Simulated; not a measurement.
**CHGeN (triplet): correlated methods under varied settings at a displaced geometry (v1)**

Aim: run CHGeN (triplet) at one geometry under a spread of methods and options, and see what each costs and gives.

Program: an electronic-structure code, Gaussian basis. Level of theory: the settings change from run to run. These are calculated values, not measurements.

22 further runs of the same task are left out: 10 that didn't finish, 12 set aside as unsound or not needed.

**1. The system**

The geometry is a PBE0/def2-TZVP stationary point (not a proven minimum) with its atoms shifted at random (size 0.040 Å). No spin-orbit coupling is included. The filled d shell of Ge may be among the frozen orbitals whatever the setting's name suggests; the logs give the count.

4 atoms, charge 0, spin multiplicity 3.

Atoms are counted from 1 here; the program's logs count them from 0.

Bond lengths: C1–Ge2 1.768 Å, C1–H4 1.053 Å, Ge2–N3 1.745 Å. Angles: Ge2–C1–H4 143.5°, C1–Ge2–N3 156.0°.

**2. CCSD on UHF/def2-SVP**

in.yaml

```yaml
crystal:
  periodic: [false, false, false]
  atoms:
    - {symbol: C, position_ang: [-0.005454, -0.323820, 1.724762]}
    - {symbol: Ge, position_ang: [-0.006287, 0.094083, 0.007001]}
    - {symbol: N, position_ang: [0.041677, -0.216147, -1.709196]}
    - {symbol: H, position_ang: [-0.061100, 0.081986, 2.694628]}
basis:
  gaussian: {orbitals: def2-SVP}
magnetization: {spin_polarized: true, initial_magnetization: 2}
correlation: {method: ccsd, electrons: outside_noble_gas}
```

Run with:

```console
> dft run in.yaml --threads 1 --pin off --events-out ev --progress --plain --max-ram 2393MiB
```

Log:

```text
Functional definition: HF
  name "HF"
  cite "Fock, Z. Phys. 61, 126 (1930) doi:10.1007/BF01340294"
  parent pbe
  exchange = exact_x
  correlation = 0
654 factors; integrals over basis functions are off by at most 1.5e-3 eV
mean field evaluation 1: about -58980.1475 eV, gradient 2.7e1 eV
mean field evaluation 2: about -58980.1739 eV, gradient 2.7e1 eV
mean field evaluation 4: about -58985.4113 eV, gradient 5.8e0 eV
mean field evaluation 8: about -58987.1792 eV, gradient 7.4e-1 eV
mean field evaluation 16: about -58987.2102 eV, gradient 8.6e-5 eV
mean field evaluation 32: about -58987.2102 eV, gradient 2.5e-6 eV
mean field evaluation 64: about -58982.5032 eV, gradient 1.8e1 eV
mean field evaluation 96: about -58977.7396 eV, gradient 1.8e1 eV
mean field evaluation 128: about -58985.9061 eV, gradient 4.2e-1 eV
mean field evaluation 160: about -58985.8993 eV, gradient 1.7e-1 eV
mean field evaluation 192: about -58985.6137 eV, gradient 1.7e0 eV
mean field evaluation 224: about -58985.9622 eV, gradient 6.0e-1 eV
mean field -58987.21019161 eV, -2167.7399915745 hartree, gradient 2.4e-6 eV, S^2 3.097358; 4 other end points of the search recorded, 0 dependent functions left out
determinant -58987.21019161 eV, -2167.7399915745 hartree, with singles and doubles -58996.03847696 eV, -2168.0644250773 hartree
determinant -58985.55145904 eV, -2167.6790342768 hartree, with singles and doubles -58994.69142737 eV, -2168.0149219179 hartree
16 core orbitals not correlated: weight in the atoms' cores, before any rotation towards them, 0.992 or more for the frozen orbitals, at most 0.006 for the correlated occupied ones
reference -58987.21019161 eV, -2167.7399915745 hartree; 8, 6 occupied and 41, 43 virtual orbitals, 654 factors
second order -7.13847248 eV of doubles, -0.00000000 eV of singles
cycle   1  -8.83566836 eV  change   -7.4e-3 eV  update   7.9e-3
cycle   2  -8.84571970 eV  change   -1.0e-2 eV  update   6.3e-3
cycle   3  -8.85600195 eV  change   -1.0e-2 eV  update   4.3e-3
cycle   4  -8.86299616 eV  change   -7.0e-3 eV  update   2.1e-3
cycle   5  -8.87099839 eV  change   -8.0e-3 eV  update   1.0e-3
cycle   6  -8.87417720 eV  change   -3.2e-3 eV  update   5.3e-4
cycle   7  -8.87442319 eV  change   -2.5e-4 eV  update   3.0e-4
cycle   8  -8.87430938 eV  change    1.1e-4 eV  update   1.8e-4
cycle   9  -8.87426362 eV  change    4.6e-5 eV  update   1.2e-4
cycle  10  -8.87422871 eV  change    3.5e-5 eV  update   6.6e-5
cycle  11  -8.87418418 eV  change    4.5e-5 eV  update   3.5e-5
cycle  12  -8.87412801 eV  change    5.6e-5 eV  update   1.9e-5
cycle  13  -8.87410515 eV  change    2.3e-5 eV  update   1.1e-5
cycle  14  -8.87410771 eV  change   -2.6e-6 eV  update   6.7e-6
Total energy: -58996.08429932 eV, -2168.0661090177 hartree
```

Wall time 13 s (1 thread of Arm Neoverse V2, shared host).

From the report: ⟨S²⟩ of the determinant 3.097 (pure triplet: 2.00); correlation -8.8741 eV; T1 0.077; largest double amplitude 0.09. The determinant is far from a pure spin state, so its energy mixes those of several spin states (harmless only where they are near-degenerate, as at dissociation).

**3. CCSD on UHF/cc-pVDZ**

in.yaml, as its differences from that of step 2:

```diff
@@ -8,4 +8,4 @@
 basis:
-  gaussian: {orbitals: def2-SVP}
+  gaussian: {orbitals: cc-pVDZ}
 magnetization: {spin_polarized: true, initial_magnetization: 2}
-correlation: {method: ccsd, electrons: outside_noble_gas}
+correlation: {method: ccsd, electrons: outside_noble_gas, diis_vectors: 12}
```

Same command.

Log:

```text
Functional definition: HF
  name "HF"
  cite "Fock, Z. Phys. 61, 126 (1930) doi:10.1007/BF01340294"
  parent pbe
  exchange = exact_x
  correlation = 0
642 factors; integrals over basis functions are off by at most 5.5e-4 eV
mean field evaluation 1: about -58989.1541 eV, gradient 2.6e1 eV
mean field evaluation 2: about -58989.1619 eV, gradient 2.6e1 eV
mean field evaluation 4: about -58994.1075 eV, gradient 5.8e0 eV
mean field evaluation 8: about -58995.8022 eV, gradient 7.4e-1 eV
mean field evaluation 16: about -58995.8307 eV, gradient 2.6e-6 eV
mean field evaluation 32: about -58993.8726 eV, gradient 2.8e0 eV
mean field evaluation 64: about -58995.7877 eV, gradient 1.6e0 eV
mean field evaluation 96: about -58994.5533 eV, gradient 2.7e-1 eV
mean field evaluation 128: about -58994.5773 eV, gradient 3.1e-1 eV
mean field evaluation 160: about -58994.1486 eV, gradient 2.1e-6 eV
mean field -58995.83074515 eV, -2168.0567910738 hartree, gradient 2.6e-6 eV, S^2 3.080870; 4 other end points of the search recorded, 0 dependent functions left out
determinant -58995.83074515 eV, -2168.0567910738 hartree, with singles and doubles -59004.73566254 eV, -2168.3840407521 hartree
determinant -58994.14862409 eV, -2167.9949742652 hartree, with singles and doubles -59003.38261758 eV, -2168.3343172669 hartree
16 core orbitals not correlated: weight in the atoms' cores, before any rotation towards them, 0.992 or more for the frozen orbitals, at most 0.006 for the correlated occupied ones
reference -58995.83074515 eV, -2168.0567910738 hartree; 8, 6 occupied and 36, 38 virtual orbitals, 642 factors
second order -7.17762249 eV of doubles, -0.00000000 eV of singles
cycle   1  -8.91209546 eV  change   -7.2e-3 eV  update   7.7e-3
cycle   2  -8.92194114 eV  change   -9.8e-3 eV  update   6.1e-3
cycle   3  -8.93162710 eV  change   -9.7e-3 eV  update   4.1e-3
cycle   4  -8.93844049 eV  change   -6.8e-3 eV  update   2.1e-3
cycle   5  -8.94601281 eV  change   -7.6e-3 eV  update   1.0e-3
cycle   6  -8.94902022 eV  change   -3.0e-3 eV  update   5.1e-4
cycle   7  -8.94923668 eV  change   -2.2e-4 eV  update   2.9e-4
cycle   8  -8.94909913 eV  change    1.4e-4 eV  update   1.8e-4
cycle   9  -8.94904330 eV  change    5.6e-5 eV  update   1.2e-4
cycle  10  -8.94900408 eV  change    3.9e-5 eV  update   6.0e-5
cycle  11  -8.94895893 eV  change    4.5e-5 eV  update   3.0e-5
cycle  12  -8.94890528 eV  change    5.4e-5 eV  update   1.7e-5
cycle  13  -8.94889090 eV  change    1.4e-5 eV  update   9.2e-6
Total energy: -59004.77963604 eV, -2168.3856567484 hartree
```

Wall time 9.5 s (1 thread of Arm Neoverse V2, shared host).

From the report: ⟨S²⟩ of the determinant 3.081 (pure triplet: 2.00); correlation -8.9489 eV; T1 0.077; largest double amplitude 0.08. The determinant is far from a pure spin state, so its energy mixes those of several spin states (harmless only where they are near-degenerate, as at dissociation).

**4. BCCD on UHF/cc-pVDZ**

in.yaml, as its differences from that of step 3:

```diff
@@ -10,2 +10,3 @@
 magnetization: {spin_polarized: true, initial_magnetization: 2}
-correlation: {method: ccsd, electrons: outside_noble_gas, diis_vectors: 12}
+correlation: {method: bccd, electrons: outside_noble_gas}
+output: {forces: true}
```

Launched as before.

Log:

```text
Functional definition: HF
  name "HF"
  cite "Fock, Z. Phys. 61, 126 (1930) doi:10.1007/BF01340294"
  parent pbe
  exchange = exact_x
  correlation = 0
642 factors; integrals over basis functions are off by at most 5.5e-4 eV
mean field evaluation 1: about -58989.1541 eV, gradient 2.6e1 eV
mean field evaluation 2: about -58989.1619 eV, gradient 2.6e1 eV
mean field evaluation 4: about -58994.1075 eV, gradient 5.8e0 eV
mean field evaluation 8: about -58995.8022 eV, gradient 7.4e-1 eV
mean field evaluation 16: about -58995.8307 eV, gradient 2.6e-6 eV
mean field evaluation 32: about -58993.8726 eV, gradient 2.8e0 eV
mean field evaluation 64: about -58995.7877 eV, gradient 1.6e0 eV
mean field evaluation 96: about -58994.5533 eV, gradient 2.7e-1 eV
mean field evaluation 128: about -58994.5773 eV, gradient 3.1e-1 eV
mean field evaluation 160: about -58994.1486 eV, gradient 2.1e-6 eV
mean field -58995.83074515 eV, -2168.0567910738 hartree, gradient 2.6e-6 eV, S^2 3.080870; 4 other end points of the search recorded, 0 dependent functions left out
determinant -58995.83074515 eV, -2168.0567910738 hartree, with singles and doubles -59004.73566254 eV, -2168.3840407521 hartree
determinant -58994.14862409 eV, -2167.9949742652 hartree, with singles and doubles -59003.38261758 eV, -2168.3343172669 hartree
16 core orbitals not correlated: weight in the atoms' cores, before any rotation towards them, 0.992 or more for the frozen orbitals, at most 0.006 for the correlated occupied ones
reference -58995.83074515 eV, -2168.0567910738 hartree; 8, 6 occupied and 36, 38 virtual orbitals, 642 factors
second order -7.17762249 eV of doubles, -0.00000000 eV of singles
cycle   1  -8.77184141 eV  change    1.3e-1 eV  update   6.4e-2
cycle   2  -8.85210775 eV  change   -8.0e-2 eV  update   1.8e-2
cycle   3  -8.82757235 eV  change    2.5e-2 eV  update   1.4e-2
cycle   4  -8.80964557 eV  change    1.8e-2 eV  update   9.9e-3
cycle   5  -8.80481678 eV  change    4.8e-3 eV  update   6.5e-3
cycle   6  -8.80300921 eV  change    1.8e-3 eV  update   3.8e-3
cycle   7  -8.80269928 eV  change    3.1e-4 eV  update   2.1e-3
cycle   8  -8.80344341 eV  change   -7.4e-4 eV  update   1.4e-3
cycle   9  -8.80381428 eV  change   -3.7e-4 eV  update   9.8e-4
cycle  10  -8.80385741 eV  change   -4.3e-5 eV  update   6.7e-4
cycle  11  -8.80392430 eV  change   -6.7e-5 eV  update   4.0e-4
cycle  12  -8.80380186 eV  change    1.2e-4 eV  update   2.2e-4
cycle  13  -8.80364021 eV  change    1.6e-4 eV  update   1.4e-4
cycle  14  -8.80360125 eV  change    3.9e-5 eV  update   9.6e-5
cycle  15  -8.80366489 eV  change   -6.4e-5 eV  update   6.6e-5
cycle  16  -8.80367465 eV  change   -9.8e-6 eV  update   5.0e-5
cycle  17  -8.80371162 eV  change   -3.7e-5 eV  update   3.7e-5
cycle  18  -8.80372254 eV  change   -1.1e-5 eV  update   2.6e-5
cycle  19  -8.80370922 eV  change    1.3e-5 eV  update   1.5e-5
cycle  20  -8.80371272 eV  change   -3.5e-6 eV  update   8.0e-6
cycle  21  -8.80371028 eV  change    2.4e-6 eV  update   5.3e-6
cycle  22  -8.80371210 eV  change   -1.8e-6 eV  update   3.4e-6
cycle  23  -8.80371430 eV  change   -2.2e-6 eV  update   1.7e-6
cycle  24  -8.80371442 eV  change   -1.2e-7 eV  update   8.2e-7
WARN: the results are in doubt because among natural orbitals full CI differs from the method by -0.201 eV
the calculation of the forces begins
Total energy: -59004.63445957 eV, -2168.3803216114 hartree
Atom 0 at    -0.005454    -0.323820     1.724762 Å, force     0.093667    -0.856913    -1.144027 eV/Å
Atom 1 at    -0.006287     0.094083     0.007001 Å, force    -0.019137     0.285974    -0.375947 eV/Å
Atom 2 at     0.041677    -0.216147    -1.709196 Å, force     0.011351    -0.093577    -0.049955 eV/Å
Atom 3 at    -0.061100     0.081986     2.694628 Å, force    -0.085882     0.664517     1.569929 eV/Å
Dipole moment:    -0.018567     0.134288     0.505088 e Å
In doubt: among natural orbitals full CI differs from the method by -0.201 eV
```

Run time: 17 s. Hardware: 1 thread of Arm Neoverse V2, shared host; peak memory 0.26 GiB.

From the report: ⟨S²⟩ of the determinant 3.081 (pure triplet: 2.00); correlation -8.8037 eV; largest double amplitude 0.09. The determinant is far from a pure spin state, so its energy mixes those of several spin states (harmless only where they are near-degenerate, as at dissociation). The program marks this result as in doubt; its last lines say why.

**5. HF/cc-pVDZ**

in.yaml

```yaml
crystal:
  periodic: [false, false, false]
  atoms:
    - {symbol: C, position_ang: [-0.005454, -0.323820, 1.724762]}
    - {symbol: Ge, position_ang: [-0.006287, 0.094083, 0.007001]}
    - {symbol: N, position_ang: [0.041677, -0.216147, -1.709196]}
    - {symbol: H, position_ang: [-0.061100, 0.081986, 2.694628]}
basis:
  gaussian: {orbitals: cc-pVDZ, fitting: {mean_field: def2-universal-jkfit}}
magnetization: {spin_polarized: false, initial_magnetization: 2}
hamiltonian: {xc: hf, pseudopotentials: {relativity: scalar}}
output: {orbitals: {seedname: orbitals}}
```

Launched as before.

Log:

```text
Functional definition: HF
  name "HF"
  cite "Fock, Z. Phys. 61, 126 (1930) doi:10.1007/BF01340294"
  parent pbe
  exchange = exact_x
  correlation = 0
436 factors; integrals over basis functions are off by at most 2.3e-1 eV
mean field evaluation 1: about -59454.5613 eV, gradient 3.9e1 eV
mean field evaluation 2: about -59425.5263 eV, gradient 9.0e1 eV
mean field evaluation 4: about -59459.6249 eV, gradient 6.3e0 eV
mean field evaluation 8: about -59460.1537 eV, gradient 5.4e-1 eV
mean field evaluation 16: about -59451.1239 eV, gradient 2.4e1 eV
mean field evaluation 32: about -59460.7549 eV, gradient 6.3e-1 eV
mean field evaluation 64: about -59460.2617 eV, gradient 1.8e0 eV
mean field evaluation 96: about -59452.2851 eV, gradient 4.0e1 eV
mean field evaluation 128: about -59460.6940 eV, gradient 2.8e0 eV
mean field evaluation 160: about -59455.7296 eV, gradient 8.2e0 eV
mean field evaluation 192: about -59460.7452 eV, gradient 2.2e0 eV
mean field evaluation 224: about -59460.1476 eV, gradient 8.5e-1 eV
mean field evaluation 256: about -59457.0581 eV, gradient 1.0e1 eV
mean field evaluation 288: about -59460.5678 eV, gradient 2.4e-1 eV
mean field evaluation 320: about -59452.8689 eV, gradient 9.8e0 eV
mean field -59460.84785285 eV, -2185.1458545821 hartree, gradient 9.0e-6 eV, S^2 2.000000; 7 other end points of the search recorded, 0 dependent functions left out
reference -59460.84785285 eV, -2185.1458545821 hartree; 24, 22 occupied and 36, 38 virtual orbitals, 436 factors
Total energy: -59460.84785285 eV, -2185.1458545821 hartree
Relativity: scalar
```

It took 6 s on 1 thread of Arm Neoverse V2, shared host.

**6. BCCD(T)/STO-3G**

in.yaml

```yaml
crystal:
  periodic: [false, false, false]
  atoms:
    - {symbol: C, position_ang: [-0.005454, -0.323820, 1.724762]}
    - {symbol: Ge, position_ang: [-0.006287, 0.094083, 0.007001]}
    - {symbol: N, position_ang: [0.041677, -0.216147, -1.709196]}
    - {symbol: H, position_ang: [-0.061100, 0.081986, 2.694628]}
basis:
  gaussian: {orbitals: STO-3G}
magnetization: {spin_polarized: true, initial_magnetization: 2}
hamiltonian: {xc: {name: r2SCAN}, pseudopotentials: {relativity: none}}
correlation: {method: bccd_t, electrons: valence}
accuracy: high
output: {forces: true}
```

Launched as before.

Log:

```text
Functional definition: r2SCAN
  name "r2SCAN"
  cite "Furness, Kaplan, Ning, Perdew & Sun, J. Phys. Chem. Lett. 11, 8208 (2020) doi:10.1021/acs.jpclett.0c02405"
  cite "Furness, Kaplan, Ning, Perdew & Sun, J. Phys. Chem. Lett. 11, 9248 (2020) doi:10.1021/acs.jpclett.0c03077"
  parent r2scan
  parameter k0 = 0.174
  parameter k1 = 0.065
  parameter a1 = 4.9479
  exchange = r2scan_x(k0 = k0, k1 = k1, a1 = a1)
  correlation = r2scan_c
442 factors; integrals over basis functions are off by at most 2.9e-9 eV
mean field evaluation 1: about -57734.8574 eV, gradient 3.4e2 eV
mean field evaluation 2: about -57734.8064 eV, gradient 3.4e2 eV
mean field evaluation 4: about -57408.4567 eV, gradient 3.1e2 eV
mean field evaluation 8: about -58186.2168 eV, gradient 1.7e2 eV
mean field evaluation 16: about -58373.3839 eV, gradient 2.8e-2 eV
mean field evaluation 32: about -58238.2487 eV, gradient 1.5e2 eV
mean field evaluation 64: about -58294.8582 eV, gradient 1.1e2 eV
mean field -58373.38008698 eV, -2145.1821512984 hartree, gradient 1.8e-8 eV, S^2 2.289500; 0 other end points of the search recorded, 0 dependent functions left out
11 core orbitals not correlated: weight in the atoms' cores, before any rotation towards them, 0.999 or more for the frozen orbitals, at most 0.000 for the correlated occupied ones
reference -58320.02911096 eV, -2143.2215390922 hartree; 13, 11 occupied and 5, 7 virtual orbitals, 442 factors
second order -5.49177749 eV of doubles, -1.71839680 eV of singles
cycle   1  -5.93621192 eV  change     1.2e0 eV  update   1.7e-1
cycle   2  -6.44469271 eV  change   -5.1e-1 eV  update   7.6e-2
cycle   3  -6.63201141 eV  change   -1.9e-1 eV  update   3.5e-2
cycle   4  -6.70003117 eV  change   -6.8e-2 eV  update   2.4e-2
cycle   5  -6.75297521 eV  change   -5.3e-2 eV  update   1.8e-2
cycle   6  -6.78741456 eV  change   -3.4e-2 eV  update   1.2e-2
cycle   7  -6.79138495 eV  change   -4.0e-3 eV  update   6.1e-3
cycle   8  -6.79986401 eV  change   -8.5e-3 eV  update   2.3e-3
cycle   9  -6.80080235 eV  change   -9.4e-4 eV  update   1.1e-3
cycle  10  -6.79994018 eV  change    8.6e-4 eV  update   5.9e-4
cycle  11  -6.79997492 eV  change   -3.5e-5 eV  update   2.8e-4
cycle  12  -6.79981104 eV  change    1.6e-4 eV  update   1.5e-4
cycle  13  -6.79987689 eV  change   -6.6e-5 eV  update   7.8e-5
cycle  14  -6.79988753 eV  change   -1.1e-5 eV  update   4.7e-5
cycle  15  -6.79987192 eV  change    1.6e-5 eV  update   3.1e-5
cycle  16  -6.79987657 eV  change   -4.7e-6 eV  update   2.1e-5
cycle  17  -6.79989118 eV  change   -1.5e-5 eV  update   1.6e-5
cycle  18  -6.79989660 eV  change   -5.4e-6 eV  update   1.1e-5
cycle  19  -6.79990193 eV  change   -5.3e-6 eV  update   6.6e-6
cycle  20  -6.79989779 eV  change    4.1e-6 eV  update   3.6e-6
cycle  21  -6.79989177 eV  change    6.0e-6 eV  update   1.9e-6
cycle  22  -6.79988846 eV  change    3.3e-6 eV  update   1.0e-6
cycle  23  -6.79988674 eV  change    1.7e-6 eV  update   5.5e-7
cycle  24  -6.79988634 eV  change    4.0e-7 eV  update   3.2e-7
cycle  25  -6.79988611 eV  change    2.3e-7 eV  update   2.0e-7
cycle  26  -6.79988595 eV  change    1.6e-7 eV  update   1.1e-7
cycle  27  -6.79988619 eV  change   -2.3e-7 eV  update   7.7e-8
cycle  28  -6.79988653 eV  change   -3.4e-7 eV  update   2.1e-7
cycle  29  -6.79988660 eV  change   -6.9e-8 eV  update   1.2e-7
cycle  30  -6.79988671 eV  change   -1.1e-7 eV  update   7.1e-8
cycle  31  -6.79988669 eV  change    2.1e-8 eV  update   4.3e-8
cycle  32  -6.79988672 eV  change   -3.0e-8 eV  update   2.7e-8
cycle  33  -6.79988673 eV  change   -9.5e-9 eV  update   1.6e-8
cycle  34  -6.79988676 eV  change   -2.8e-8 eV  update   1.1e-8
cycle  35  -6.79988677 eV  change   -1.1e-8 eV  update   6.7e-9
cycle  36  -6.79988678 eV  change   -5.6e-9 eV  update   4.3e-9
cycle  37  -6.79988678 eV  change   -2.4e-9 eV  update   2.7e-9
perturbative correction -0.20654057 eV, -0.0075902260 hartree
WARN: the results are in doubt because among natural orbitals full CI differs from the method by -0.086 eV
the calculation of the forces begins
mean field evaluation 96: about -58320.0291 eV, gradient 1.5e1 eV
Total energy: -58327.03553831 eV, -2143.4790205482 hartree
Atom 0 at    -0.005454    -0.323820     1.724762 Å, force     0.127004    -0.049481    -6.137425 eV/Å
Atom 1 at    -0.006287     0.094083     0.007001 Å, force     0.046529    -1.176330     1.712629 eV/Å
Atom 2 at     0.041677    -0.216147    -1.709196 Å, force    -0.051503     0.307559     2.201145 eV/Å
Atom 3 at    -0.061100     0.081986     2.694628 Å, force    -0.122031     0.918251     2.223650 eV/Å
Dipole moment:    -0.009785     0.068703     0.306409 e Å
In doubt: among natural orbitals full CI differs from the method by -0.086 eV
```

Run time: 22 s. Hardware: 1 thread of Arm Neoverse V2, shared host.

From the report: ⟨S²⟩ of the determinant 2.290 (pure triplet: 2.00); correlation -7.0064 eV; largest double amplitude 0.15. Mind the lines of doubt at the end of the log.

**7. The runs in one table**

 † marks a result that the program doubts.

```csv
level,correlated,functions,energy (eV),time
CCSD on UHF/def2-SVP,outside noble gas,65,-58996.0843,13 s
CCSD on UHF/cc-pVDZ,outside noble gas,60,-59004.7796,9.5 s
BCCD on UHF/cc-pVDZ †,outside noble gas,60,-59004.6345,17 s
HF/cc-pVDZ (relativity set),,60,-59460.8479,6 s
BCCD(T)/STO-3G (on r2SCAN orbitals) †,valence,29,-58327.0355,22 s
```

**8. What came out**

| quantity | value |
| --- | --- |
| runs | 5 |
| quickest | HF/cc-pVDZ (relativity set), 6 s |
| slowest | BCCD(T)/STO-3G (on r2SCAN orbitals) †, 22 s |

What this shows: Total energies in different bases, with other cores or another treatment of relativity can't be set against each other. BCCD(T)/STO-3G (on r2SCAN orbitals) † took 4 times as long as HF/cc-pVDZ (relativity set); the jobs differ in more than the method.
